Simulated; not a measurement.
**CsZn4P3: a trial structure relaxed**

Where does CsZn4P3 go from the start given, structure reported for this formula (P4/mmm, No. 123)?

Program: an electronic-structure code. Level of theory: DFT r2SCAN, scalar-relativistic, plane waves, PAW. These are calculated values, not measurements.

## (1) The structure to begin with

It takes space group P4/mmm (No. 123, tetragonal). The conventional cell has a = 4.085 Å, b = 4.085 Å, c = 10.333 Å, α = 90.00°, β = 90.00°, γ = 90.00°. Cs (site symmetry 4/mmm) is surrounded by 8 P at 3.69 Å and 4 Cs at 4.09 Å and 8 Zn at 4.12 Å. Zn (site symmetry 2mm) is surrounded by 4 P at 2.41 to 2.59 Å. P (site symmetry 4mm) has 4 Zn at 2.41 Å in its first shell of neighbours. P (site symmetry 4/mmm) has 8 Zn at 2.59 Å in its first shell of neighbours.

Coordinates:

```cif
data_structure
_symmetry_space_group_name_H-M 'P 1'
_symmetry_Int_Tables_number 1
_cell_length_a 4.0853
_cell_length_b 4.0853
_cell_length_c 10.3326
_cell_angle_alpha 90.000
_cell_angle_beta 90.000
_cell_angle_gamma 90.000
_cell_volume 172.45
loop_
_atom_site_label
_atom_site_type_symbol
_atom_site_fract_x
_atom_site_fract_y
_atom_site_fract_z
_atom_site_occupancy
Cs1 Cs 0.00000 0.00000 0.50000 1
Zn1 Zn 0.00000 0.50000 0.15339 1
Zn2 Zn 0.50000 0.00000 0.15339 1
Zn3 Zn 0.00000 0.50000 0.84661 1
Zn4 Zn 0.50000 0.00000 0.84661 1
P1 P 0.50000 0.50000 0.27771 1
P2 P 0.50000 0.50000 0.72229 1
P3 P 0.00000 0.00000 0.00000 1
```

## (2) Probe: one point at the start

input.yaml

```yaml
crystal:
  lattice:
    - [4.0853, 0.0, 0.0]
    - [0.0, 4.0853, 0.0]
    - [0.0, 0.0, 10.3326]
  atoms:
    - { symbol: Cs, position: [0.0, 0.0, 0.5] }
    - { symbol: Zn, position: [0.0, 0.5, 0.15339] }
    - { symbol: Zn, position: [0.5, 0.0, 0.15339] }
    - { symbol: Zn, position: [0.0, 0.5, 0.84661] }
    - { symbol: Zn, position: [0.5, 0.0, 0.84661] }
    - { symbol: P, position: [0.5, 0.5, 0.27771] }
    - { symbol: P, position: [0.5, 0.5, 0.72229] }
    - { symbol: P, position: [0.0, 0.0, 0.0] }
basis:
  ecutwfc: 500
kpoints:
  mp_grid: { grid: [4, 4, 2] }
hamiltonian:
  xc: r2scan
scf:
  occupations: { method: gaussian, width: 0.1 }
  lower_state_search: "off"
output:
  forces: true
  stress: true
  eigenvalues: true
```

Launch:

```
dft run input.yaml --threads 1 --pin off --max-ram 2560MiB --backend cpu --events-out ev --progress --plain --runs-dir out
```

Standard output, shortened:

```text
[...]
SCF converged after 8 iterations
Free energy (F): -21269.279406 eV
[...]
E sigma→0 (E₀):  -21269.279334 eV
Entropy (-TS):   -0.000143 eV (-0.018 meV/atom)
Fermi energy:    7.650664 eV
[...]
--- Forces (eV/Å), atoms counted from 1 ---
  atom   1  Cs     0.00000000     0.00000000     0.00000000
  atom   2  Zn     0.00000000     0.00000000     0.01151151
  atom   3  Zn     0.00000000     0.00000000     0.01151151
  atom   4  Zn     0.00000000     0.00000000    -0.01151151
  atom   5  Zn     0.00000000     0.00000000    -0.01151151
  atom   6  P      0.00000000     0.00000000    -0.30690800
  atom   7  P      0.00000000     0.00000000     0.30690800
  atom   8  P     -0.00000000     0.00000000     0.00000000
[...]
--- Stress (GPa, compression-positive) ---
       -0.974147       0.000000       0.000000
        0.000000      -0.974147       0.000000
        0.000000       0.000000      -0.874473
  P = ⅓ Tr σ = -0.9409 GPa (-9.409 kbar)
--- Band table (eV; the first three rows and the last of 12) ---
[...]
```

It took 17 s on 1 thread of Arm Neoverse V1, shared host; peak memory 0.74 GiB.

The probe gives pressure -0.9 GPa, largest force 0.31 eV/Å, gap on this mesh 0.39 eV. The gap decides the next run's mesh: 10×10×4 points and a smearing of 0.02 eV.

## (3) The relaxation

input.yaml, as its differences from that of step 2:

```diff
@@ -17,3 +17,3 @@
 kpoints:
-  mp_grid: { grid: [4, 4, 2] }
+  mp_grid: { grid: [10, 10, 4] }
 hamiltonian:
@@ -21,4 +21,3 @@
 scf:
-  occupations: { method: gaussian, width: 0.1 }
-  lower_state_search: "off"
+  occupations: { method: gaussian, width: 0.02 }
 output:
@@ -27 +26,6 @@
   eigenvalues: true
+relax:
+  adjacent_minimum: "off"
+  f_tol: 0.01
+  max_steps: 80
+  cell: { stress_tol: 0.05 }
```

Launch:

```
dft run input.yaml --threads 1 --pin off --max-ram 2560MiB --backend cpu --events-out ev --progress --plain --runs-dir out
```

Standard output:

```text
Warning: RAYON_NUM_THREADS=1 ignored (pool sized by the plan → 1); use --threads N
Engine: dft, aarch64-unknown-linux-gnu
Pseudopotentials: kind: paw
Pseudopotential: Cs, paw, valence charge 9, recommended cutoff 500 eV (meta_gga), Cs.paw
Pseudopotential: Zn, paw, valence charge 12, recommended cutoff 500 eV (meta_gga), Zn.paw
Pseudopotential: P, paw, valence charge 5, recommended cutoff 500 eV (meta_gga), P.paw
Functional definition: r2SCAN
  parameter k0 = 0.174
  parameter k1 = 0.065
  parameter a1 = 4.9479
  exchange = r2scan_x(k0 = k0, k1 = k1, a1 = a1)
  correlation = r2scan_c
Crystal: 8 atoms, lattice volume = 172.448 Å³
Basis set: ecut = 500 eV, 4381 PW (Γ), exchange–correlation on 120×120×320 points (64 copies of the dense FFT grid, shifted against one another)
Bands: 44, of which v1, the nominal top of the filled ones, is band 36 counted from 1 (35 counted from 0)
Symmetry: 16 space group operations
Space group: P4/mmm (ITA 123), of the structure as read, at distance tolerance 5.6e-5 Å
k-points: 63 of 400
Non-local potential: Cs, projectors of the file, l = 0: 3, l = 1: 2, l = 2: 2, l = 3: 2
Non-local potential: Zn, projectors of the file, l = 0: 2, l = 1: 2, l = 2: 3, l = 3: 1
Non-local potential: P, projectors of the file, l = 0: 2, l = 1: 2, l = 2: 2
PAW form: soft (Blöchl's): semilocal exchange-correlation on the pseudo side does not see the compensation charge
PAW frozen core: Cs, regenerated for the run's functional (the file was generated under x = pbe(κ = 0.804, μ = 0.2195149727645171), c = pbe(β = 0.06672455060314922))
PAW frozen core: Zn, regenerated for the run's functional (the file was generated under x = pbe(κ = 0.804, μ = 0.2195149727645171), c = pbe(β = 0.06672455060314922))
PAW frozen core: P, regenerated for the run's functional (the file was generated under x = pbe(κ = 0.804, μ = 0.2195149727645171), c = pbe(β = 0.06672455060314922))
PAW one-centre angular grid: Cs, 302 points (default); XC on 160 Gauss nodes
PAW one-centre angular grid: Zn, 590 points (default); XC on 261 of its mesh's 2673 points in the sphere
PAW one-centre angular grid: P, 302 points (default); XC on 160 Gauss nodes
Initial density: superposition of atomic densities (neutral atoms: chi_scale 0, normalization atom), corrected by the library's trained network
Initial wavefunctions: pseudopotential atomic-orbital guess
Functional: x = r2scan, c = r2scan; τ floored in thin density (d = 2e-4 eV/Å³)
SCF iter   1: F=—  HF=-21269.440123 eV  |F-HF|=—  |Δ(HF+E_count)|=         —  Δρ=1.48e-2  dr2=2.03e-1  dr2_τ=1.98e-2  ethr=1.77e-3  ⟨swp⟩=10.8  Hψ=15389  notcnv=0  defer=5
preconditioner: auto → Resta (q_TF=auto, 2.359 Å⁻¹)  ε∞=5.8  [insulator: Δε(μ)=0.345 eV  Ē_g=10.901 eV  σ=0.020 eV  W_gap=1.00  n_scr=38 (ndim 8)  ℏωp=24.0 eV  f_vac=0.005  D(μ)=0.00/eV (n_scr^D=0)  ε∞_Penn≈5.8]
SCF iter   2: F=—  HF=-21269.441107 eV  |F-HF|=—  |Δ(HF+E_count)|=   9.84e-4  Δρ=2.12e-3  dr2=1.22e-2  dr2_τ=9.73e-4  ethr=2.81e-4  ⟨swp⟩=2.7  Hψ=5560  notcnv=0  defer=185
SCF iter   3: F=—  HF=-21269.433311 eV  |F-HF|=—  |Δ(HF+E_count)|=   7.80e-3  Δρ=3.02e-3  dr2=9.62e-3  dr2_τ=7.85e-5  ethr=1.70e-5  ⟨swp⟩=2.8  Hψ=4937  notcnv=0  defer=185
SCF iter   4: F=—  HF=-21269.432210 eV  |F-HF|=—  |Δ(HF+E_count)|=   1.10e-3  Δρ=6.91e-4  dr2=8.28e-4  dr2_τ=1.32e-5  ethr=1.34e-5  ⟨swp⟩=3.0  Hψ=5156  notcnv=0  defer=185
SCF iter   5: F=—  HF=-21269.432235 eV  |F-HF|=—  |Δ(HF+E_count)|=   2.53e-5  Δρ=1.64e-4  dr2=5.14e-5  dr2_τ=1.30e-6  ethr=1.15e-6  ⟨swp⟩=2.4  Hψ=4714  notcnv=0  defer=185
SCF iter   6: F=—  HF=-21269.432201 eV  |F-HF|=—  |Δ(HF+E_count)|=   3.38e-5  Δρ=5.20e-5  dr2=6.54e-6  dr2_τ=1.99e-7  ethr=7.14e-8  ⟨swp⟩=2.0  Hψ=4792  notcnv=0  defer=185
SCF iter   7: F=—  HF=-21269.432202 eV  |F-HF|=—  |Δ(HF+E_count)|=   8.35e-7  Δρ=1.26e-5  dr2=3.22e-7  dr2_τ=9.44e-9  ethr=9.09e-9  ⟨swp⟩=3.0  Hψ=5069  notcnv=0  defer=185
SCF iter   8: F=-21269.432202 eV  HF=-21269.432202 eV  |F-HF|=1.21e-8  |Δ(HF+E_count)|=   1.07e-7  Δρ=3.32e-6  dr2=1.92e-8  dr2_τ=5.56e-10  ethr=1.39e-10  ⟨swp⟩=12.0  Hψ=13727  notcnv=0
SCF 1 converged in 8 iterations: F = -21269.432202 eV  dr2 = 1.92e-8
relax step   1: F+E_penalty+E_count = -21269.43220205 eV  Δ(F+E_penalty+E_count) = +0.000e0 eV  max|allowed force component| = 2.873e-1 eV/Å  Δτ_max = 0.0000 Å  P = -1.051 GPa  Ω = 172.448 Å³  (8 SCF iters, dr2 threshold 1.00e-7 eV, accepted)
Crystal: 8 atoms, lattice volume = 171.741 Å³
Basis set: ecut = 500 eV, 4397 PW (Γ), exchange–correlation on 120×120×320 points (64 copies of the dense FFT grid, shifted against one another)
Initial density: handed on by an earlier stage of this run
Initial wavefunctions: those handed on with the density
iter 1 solved again at ethr=7.33e-6 eV; its pass at ethr=3.10e-3 eV (dr2=5.28e-3 eV) is discarded
SCF iter   1: F=—  HF=-21269.418583 eV  |F-HF|=—  |Δ(HF+E_count)|=         —  Δρ=1.84e-3  dr2=5.41e-3  dr2_τ=2.19e-2  ethr=7.33e-6  ⟨swp⟩=2.8  Hψ=15853  notcnv=0
preconditioner: auto → Resta (q_TF=auto, 2.360 Å⁻¹)  ε∞=6.0  [insulator: Δε(μ)=0.330 eV  Ē_g=10.771 eV  σ=0.020 eV  W_gap=1.00  n_scr=38 (ndim 8)  ℏωp=24.0 eV  f_vac=0.005  D(μ)=0.00/eV (n_scr^D=0)  ε∞_Penn≈6.0]
SCF iter   2: F=—  HF=-21269.450815 eV  |F-HF|=—  |Δ(HF+E_count)|=   3.22e-2  Δρ=1.10e-3  dr2=1.85e-3  dr2_τ=7.47e-5  ethr=7.33e-6  ⟨swp⟩=3.0  Hψ=5724  notcnv=0
SCF iter   3: F=—  HF=-21269.451015 eV  |F-HF|=—  |Δ(HF+E_count)|=   2.00e-4  Δρ=6.32e-4  dr2=6.36e-4  dr2_τ=1.17e-5  ethr=2.57e-6  ⟨swp⟩=2.0  Hψ=2962  notcnv=0
SCF iter   4: F=—  HF=-21269.451120 eV  |F-HF|=—  |Δ(HF+E_count)|=   1.05e-4  Δρ=2.94e-4  dr2=1.02e-4  dr2_τ=1.39e-6  ethr=8.83e-7  ⟨swp⟩=2.0  Hψ=4997  notcnv=0
SCF iter   5: F=—  HF=-21269.451069 eV  |F-HF|=—  |Δ(HF+E_count)|=   5.11e-5  Δρ=6.34e-5  dr2=1.03e-5  dr2_τ=1.52e-7  ethr=1.42e-7  ⟨swp⟩=2.0  Hψ=4595  notcnv=0
SCF iter   6: F=—  HF=-21269.451070 eV  |F-HF|=—  |Δ(HF+E_count)|=   9.84e-7  Δρ=2.20e-5  dr2=1.51e-6  dr2_τ=2.72e-8  ethr=1.43e-8  ⟨swp⟩=2.0  Hψ=4799  notcnv=0
SCF iter   7: F=-21269.451070 eV  HF=-21269.451070 eV  |F-HF|=2.94e-8  |Δ(HF+E_count)|=   4.96e-7  Δρ=7.05e-6  dr2=1.34e-7  dr2_τ=2.74e-9  ethr=1.11e-9  ⟨swp⟩=7.7  Hψ=12625  notcnv=0
SCF 2 converged in 7 iterations: F = -21269.451070 eV  dr2 = 1.34e-7
relax step   2: F+E_penalty+E_count = -21269.45107011 eV  Δ(F+E_penalty+E_count) = -1.887e-2 eV  max|allowed force component| = 8.188e-2 eV/Å  Δτ_max = 0.0409 Å  P = -0.255 GPa  Ω = 171.741 Å³  energy of the carried Pulay correction = +1.175e-4 eV  (7 SCF iters, dr2 threshold 8.00e-7 eV, accepted)
Crystal: 8 atoms, lattice volume = 171.421 Å³
Basis set: ecut = 500 eV, 4383 PW (Γ), exchange–correlation on 120×120×320 points (64 copies of the dense FFT grid, shifted against one another)
iter 1 solved again at ethr=5.68e-7 eV; its pass at ethr=3.10e-3 eV (dr2=4.09e-4 eV) is discarded
SCF iter   1: F=—  HF=-21269.451910 eV  |F-HF|=—  |Δ(HF+E_count)|=         —  Δρ=4.38e-4  dr2=4.42e-4  dr2_τ=4.69e-4  ethr=5.68e-7  ⟨swp⟩=3.2  Hψ=15988  notcnv=0
preconditioner: auto → Resta (q_TF=auto, 2.361 Å⁻¹)  ε∞=6.0  [insulator: Δε(μ)=0.397 eV  Ē_g=10.794 eV  σ=0.020 eV  W_gap=1.00  n_scr=38 (ndim 8)  ℏωp=24.1 eV  f_vac=0.006  D(μ)=0.00/eV (n_scr^D=0)  ε∞_Penn≈6.0]
SCF iter   2: F=—  HF=-21269.452906 eV  |F-HF|=—  |Δ(HF+E_count)|=   9.95e-4  Δρ=2.08e-4  dr2=1.04e-4  dr2_τ=1.29e-6  ethr=5.68e-7  ⟨swp⟩=2.0  Hψ=5527  notcnv=0
SCF iter   3: F=—  HF=-21269.452906 eV  |F-HF|=—  |Δ(HF+E_count)|=   6.02e-8  Δρ=1.35e-4  dr2=2.70e-5  dr2_τ=6.70e-7  ethr=1.44e-7  ⟨swp⟩=2.0  Hψ=4807  notcnv=0
SCF iter   4: F=—  HF=-21269.452905 eV  |F-HF|=—  |Δ(HF+E_count)|=   2.69e-7  Δρ=4.99e-5  dr2=6.26e-6  dr2_τ=1.34e-7  ethr=3.74e-8  ⟨swp⟩=2.0  Hψ=4811  notcnv=0
SCF iter   5: F=—  HF=-21269.452905 eV  |F-HF|=—  |Δ(HF+E_count)|=   4.90e-8  Δρ=1.84e-5  dr2=9.20e-7  dr2_τ=1.02e-8  ethr=8.70e-9  ⟨swp⟩=2.0  Hψ=4590  notcnv=0
SCF iter   6: F=-21269.452906 eV  HF=-21269.452906 eV  |F-HF|=2.05e-8  |Δ(HF+E_count)|=   2.82e-7  Δρ=4.52e-6  dr2=4.46e-8  dr2_τ=1.13e-9  ethr=5.82e-10  ⟨swp⟩=7.6  Hψ=12746  notcnv=0
SCF 3 converged in 6 iterations: F = -21269.452906 eV  dr2 = 4.46e-8
relax step   3: F+E_penalty+E_count = -21269.45290558 eV  Δ(F+E_penalty+E_count) = -1.835e-3 eV  max|allowed force component| = 4.817e-3 eV/Å  Δτ_max = 0.0090 Å  P = +0.032 GPa  Ω = 171.421 Å³  energy of the carried Pulay correction = +1.710e-4 eV  (6 SCF iters, dr2 threshold 4.19e-7 eV, accepted)
Initial wavefunctions: pseudopotential atomic-orbital guess (no wavefunctions were taken with the density)
iter 1 solved again at ethr=2.41e-7 eV; its pass at ethr=3.10e-3 eV (dr2=1.73e-4 eV) is discarded
SCF iter   1: F=—  HF=-21269.452655 eV  |F-HF|=—  |Δ(HF+E_count)|=         —  Δρ=7.63e-5  dr2=2.51e-7  dr2_τ=1.31e-7  ethr=2.41e-7  ⟨swp⟩=3.9  Hψ=24190  notcnv=0
preconditioner: auto → Resta (q_TF=auto, 2.361 Å⁻¹)  ε∞=6.0  [insulator: Δε(μ)=0.392 eV  Ē_g=10.797 eV  σ=0.020 eV  W_gap=1.00  n_scr=38 (ndim 8)  ℏωp=24.1 eV  f_vac=0.007  D(μ)=0.00/eV (n_scr^D=0)  ε∞_Penn≈6.0]
SCF iter   2: F=—  HF=-21269.452723 eV  |F-HF|=—  |Δ(HF+E_count)|=   6.77e-5  Δρ=3.91e-5  dr2=1.07e-7  dr2_τ=9.08e-7  ethr=3.48e-10  ⟨swp⟩=3.0  Hψ=6218  notcnv=0
SCF iter   3: F=—  HF=-21269.452744 eV  |F-HF|=—  |Δ(HF+E_count)|=   2.11e-5  Δρ=6.78e-6  dr2=2.35e-8  dr2_τ=1.66e-8  ethr=1.48e-10  ⟨swp⟩=2.1  Hψ=5044  notcnv=0
SCF iter   4: F=—  HF=-21269.452744 eV  |F-HF|=—  |Δ(HF+E_count)|=   3.86e-7  Δρ=1.77e-6  dr2=2.33e-9  dr2_τ=1.27e-9  ethr=3.26e-11  ⟨swp⟩=2.0  Hψ=5001  notcnv=0
SCF iter   5: F=—  HF=-21269.452744 eV  |F-HF|=—  |Δ(HF+E_count)|=   2.24e-8  Δρ=4.01e-7  dr2=2.38e-10  dr2_τ=3.74e-11  ethr=3.23e-12  ⟨swp⟩=2.5  Hψ=5080  notcnv=0
SCF iter   6: F=-21269.452744 eV  HF=-21269.452744 eV  |F-HF|=1.82e-11  |Δ(HF+E_count)|=  3.97e-10  Δρ=9.97e-8  dr2=1.56e-11  dr2_τ=1.79e-12  ethr=1.00e-12  ⟨swp⟩=6.2  Hψ=12020  notcnv=0
SCF 4 converged in 6 iterations: F = -21269.452744 eV  dr2 = 1.56e-11
relax step   4: F+E_penalty+E_count = -21269.45274449 eV  Δ(F+E_penalty+E_count) = +1.611e-4 eV  max|allowed force component| = 4.917e-3 eV/Å  Δτ_max = 0.0000 Å  P = +0.031 GPa  Ω = 171.421 Å³  stress off target by 3.89e-2 GPa  SCF on the basis re-selected at this cell (its energy is not comparable with the rows above)  (6 SCF iters)
basis re-selected at this cell: Δ(F+E_penalty+E_count) = +1.611e-4 eV, ΔP = -0.001 GPa vs the last step (what re-selecting the basis moved, of the pressure what is left beyond the Pulay correction that the steps carried, after the strain that the cell walked since its last selection, with what the two solves' SCF thresholds leave and, on support functions, any second-order correction that the steps lacked; it is no measure of the basis error at this ecutwfc). This SCF's stress stands 3.89e-2 GPa from its target on what of the cell is left free (relax.cell.stress_tol is 5.00e-2 GPa) and its largest allowed force component is 4.92e-3 eV/Å (relax.f_tol is 1.00e-2 eV/Å): within both
SCF converged after 6 iterations
Free energy (F): -21269.452744 eV
Harris-Foulkes:  -21269.452744 eV  (|F-HF|=1.82e-11)
Internal energy: -21269.452744 eV  (E = F + TS)
E sigma→0 (E₀):  -21269.452744 eV
Fermi energy:    7.752618 eV
--- Per-component energies (eV) ---
  E_band       = 27.987868
  E_kinetic    = 875.447075
  E_local      = -10491.105050  (includes V_loc(G=0)·N_el)
  E_nonlocal   = 2595.555965
  E_hartree    = 4623.303528
  E_xc         = -835.809529
  E_vxc        = -550.379638  (∫ρ·V_xc dr)
  E_paw        = -14215.325874  (= ΣΔE_a)
  E_vpaw       = -1675.357409  (= ΣTr[D̂ρ^β])
  E_aug_tail   = -0.000156  (compensation charges beyond the density's cutoff)
  E_vtau       = 27.220148  (kinetic-family band-sum trace: ∫τ·v_τ [+ j·A + Jᵃ·Aᵃ] dr)
  E_ewald      = -3820.565582
  E_core_change = -0.953122  (= ΣΔE_core)
  E_smearing   = -0.000000  (= −TS)
  E_closure    = -0.000000  (closes the sum)
  Σ components = -21269.452744   (vs F -21269.452744, Δ=0.00e0)
--- Forces (eV/Å), atoms counted from 1 ---
  atom   1  Cs     0.00000000     0.00000000     0.00000000
  atom   2  Zn     0.00000000     0.00000000    -0.00324387
  atom   3  Zn     0.00000000     0.00000000    -0.00324387
  atom   4  Zn     0.00000000     0.00000000     0.00324387
  atom   5  Zn     0.00000000     0.00000000     0.00324387
  atom   6  P      0.00000000     0.00000000     0.00491689
  atom   7  P      0.00000000     0.00000000    -0.00491689
  atom   8  P     -0.00000000    -0.00000000     0.00000000
  max |Σ_I F_I| component: 2.69e-17 eV/Å
--- Stress (GPa, compression-positive) ---
        0.038890       0.000000       0.000000
        0.000000       0.038890       0.000000
        0.000000       0.000000       0.016295
  P = ⅓ Tr σ = 0.0314 GPa (0.314 kbar)
--- Band table (eV; the first three rows and the last of 63) ---
  k-point 0: bands = ["-15.1888", "-5.1123", "-4.1724", "-3.3056", "-1.6123", "-1.2522", "-1.2522", "-0.6004", "-0.2709", "-0.2709", "-0.2674", "-0.2355", "-0.1498", "-0.0547", "-0.0547", "0.1722", "0.2117", "0.2117", "0.2340", "0.2433", "0.3310", "0.3310", "0.4339", "0.4553", "0.5045", "0.6956", "0.6980", "3.0562", "4.5780", "4.5780", "4.9724", "5.8551", "5.8551", "7.4771", "7.5562", "7.5562", "7.9484", "9.1134", "9.6174", "9.8096", "10.3461", "11.1859", "12.0083", "12.0134"]
  k-point 1: bands = ["-15.1888", "-5.1273", "-4.1086", "-3.3709", "-1.6027", "-1.2520", "-1.2520", "-0.6009", "-0.2744", "-0.2744", "-0.2674", "-0.2355", "-0.1387", "-0.0508", "-0.0508", "0.0757", "0.2115", "0.2115", "0.2341", "0.3310", "0.3310", "0.3663", "0.4339", "0.4553", "0.5044", "0.6956", "0.6980", "2.9436", "4.5639", "4.5639", "5.2085", "5.8929", "5.8929", "7.1319", "7.5185", "7.5185", "7.9595", "9.2982", "9.4485", "10.1706", "10.6799", "10.7094", "12.0301", "12.0982"]
  k-point 2: bands = ["-15.1888", "-5.1415", "-4.0343", "-3.4471", "-1.5936", "-1.2519", "-1.2519", "-0.6015", "-0.2777", "-0.2777", "-0.2674", "-0.2355", "-0.1244", "-0.0469", "-0.0469", "0.0245", "0.2112", "0.2112", "0.2342", "0.3310", "0.3310", "0.4338", "0.4424", "0.4553", "0.5043", "0.6956", "0.6980", "2.8406", "4.5503", "4.5503", "5.4970", "5.9315", "5.9315", "6.7670", "7.4798", "7.4798", "7.9713", "9.3332", "9.5485", "10.2090", "10.6558", "11.2827", "11.5783", "11.7149"]
  k-point 62: bands = ["-15.0115", "-3.5826", "-2.9430", "-2.9233", "-2.0792", "-2.0792", "-1.4732", "-0.4359", "-0.4359", "-0.2503", "-0.2503", "-0.1086", "0.0390", "0.0390", "0.1231", "0.1231", "0.1563", "0.1563", "0.3142", "0.3404", "0.3838", "0.3949", "0.4401", "0.4633", "0.4633", "0.5864", "0.6975", "2.2009", "2.2009", "3.3992", "3.3992", "3.4765", "4.5738", "4.5738", "5.0821", "5.1657", "9.1603", "9.7467", "9.7467", "10.9921", "11.0553", "11.5317", "11.8435", "11.8435"]
--- Relaxed structure (3 steps of the walk, 3 accepted, 1 SCFs on fresh bases) ---
  F+E_penalty+E_count = -21269.45274449 eV   max|allowed force component| = 4.917e-3 eV/Å   (the final SCF, on the basis selected at the relaxed cell)
  cell:  # Å, volume = 171.4208 Å³
    - [4.055579465270444, 7.067762308693182e-35, 0.0]
    - [7.067762308693182e-35, 4.055579465270444, 0.0]
    - [0.0, 0.0, 10.422160369194184]
  atoms:
    - { symbol: Cs, position: [-2.4400147100514033e-36, -1.450197422011683e-36, 0.5] }
    - { symbol: Zn, position: [1.1187237255518699e-35, 0.5, 0.15095401733940855] }
    - { symbol: Zn, position: [0.5, 1.6803874889976658e-36, 0.15095401733940855] }
    - { symbol: Zn, position: [5.294371540677572e-36, 0.5, 0.8490459826605915] }
    - { symbol: Zn, position: [0.5, -4.2124782258434595e-36, 0.8490459826605915] }
    - { symbol: P, position: [0.5, 0.5, 0.2728828903384746] }
    - { symbol: P, position: [0.5, 0.5, 0.7271171096615253] }
    - { symbol: P, position: [-2.4400147100514033e-36, 4.626820346418227e-36, -8.39441900381708e-20] }
```

Run time: 4.7 min. Hardware: 1 thread of Arm Neoverse V1, shared host; peak memory 0.99 GiB.

Relaxation path:

| step | E - E(step 1) (eV/cell) | largest force component (eV/Å) | pressure (GPa) | volume (Å³) |
| --- | --- | --- | --- | --- |
| 1 | 0.0000 | 0.2873 | -1.05 | 172.45 |
| 2 | -0.0189 | 0.0819 | -0.25 | 171.74 |
| 3 | -0.0207 | 0.0048 | 0.03 | 171.42 |
| 4 | -0.0205 | 0.0049 | 0.03 | 171.42 |

Step 1 is the start. Step 4 repeats the geometry before it on a plane-wave basis chosen anew for that cell, so its energy need not be comparable with the rows above.

|  | before | after | change |
| --- | --- | --- | --- |
| a (Å) | 4.085 | 4.056 | -0.7 % |
| b (Å) | 4.085 | 4.056 | -0.7 % |
| c (Å) | 10.333 | 10.422 | +0.9 % |
| volume (Å³/atom) | 21.56 | 21.43 | -0.6 % |
| shortest distance (Å) | 2.413 | 2.393 | -0.8 % |
| space group (0.01 Å) | P4/mmm | P4/mmm | same |

The run keeps the 16 symmetry operations of the start, so it could not have lowered the symmetry.

(Continued in part 2 of 2.)
